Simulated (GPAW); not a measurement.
Runs of GPAW 26.7.0 on BiTe. It takes space group Fm-3m (No. 225, cubic). Conventional cell: a = 6.470 Å, b = 6.470 Å, c = 6.470 Å, α = 90.00°, β = 90.00°, γ = 90.00°. Bi (site symmetry m-3m) has 6 Te at 3.23 Å as nearest neighbours. Around Te (site symmetry m-3m) lie 6 Bi at 3.23 Å. 

| task | level | potentials or basis | cell | k mesh | band path | band points | optimizer | fmax | max steps | gap on the mesh (eV) | pressure (GPa) | relaxed volume (Å³/atom) |
| --- | --- | --- | --- | --- | --- | --- | --- | --- | --- | --- | --- | --- |
| band structure | PBEsol | PAW data sets generated in the run's folder for this functional, pw | as given | 7 × 7 × 7 | GXWKGLUWLK,UX | 80 | - | - | - | - | -1.8 | - |
| relaxation of cell and atoms | PBEsol+D3(BJ)+ATM | PAW data sets generated in the run's folder for this functional, pw | relaxed | 7 × 7 × 7 | - | - | BFGS | 0.02 eV/Å | 60 | none | 0.0 | 31.46 |
| band structure | LDA | the program's PAW data sets (release 1.2.1) made for this functional, pw | as given | 7 × 7 × 7 | GXWKGLUWLK,UX | 80 | - | - | - | - | (a) | - |
| relaxation of cell and atoms | PBEsol | PAW data sets generated in the run's folder for this functional, pw | relaxed | 7 × 7 × 7 | - | - | BFGS | 0.02 eV/Å | 60 | none | 0.1 | 32.62 |
| relaxation of cell and atoms | rSCAN+D3(BJ) | GPAW PAW data sets (gpaw-data 1.2.1), pw | relaxed | 5 × 5 × 5 | - | - | BFGS | 0.05 eV/Å | 100 | none | 0.0 | (b) |

Alike in all rows: no spin polarisation; cutoff (eV) 600; smearing fermi-dirac 0.05 eV.

Question: Estimate the missing entries.

Answer: (a) -2.9; (b) 33.11.

Caveats: spin-orbit coupling is left out, which moves the levels of the heavy elements; the real-space grid changes only in steps as the cell moves (some runs); pairwise dispersion overbinds metals, which lowers pressure and volume (some runs); the PAW data sets were made with another functional, which shifts forces and pressure a little (some runs).

A k mesh can miss the band edges, and the runs leave out spin-orbit coupling on Bi, Te.

A gap of «none» marks a metal or a gap under the smearing width.

Not every run made on this cell is shown here.

Timing: 5 timed runs behind this (inputs of 2 atoms) needed 73 s to 2.4 min of wall time each (median 88 s), on one thread of Arm Neoverse V1 or Intel Xeon Platinum 8259CL (Skylake/Cascade Lake). Among them: PBEsol cell relaxation, 73 s; LDA band structure, 84 s; PBEsol band structure, 88 s; rSCAN+D3(BJ) cell relaxation, 2.4 min. This isn't a like-for-like benchmark. The hosts were shared with other jobs, which can slow a run.
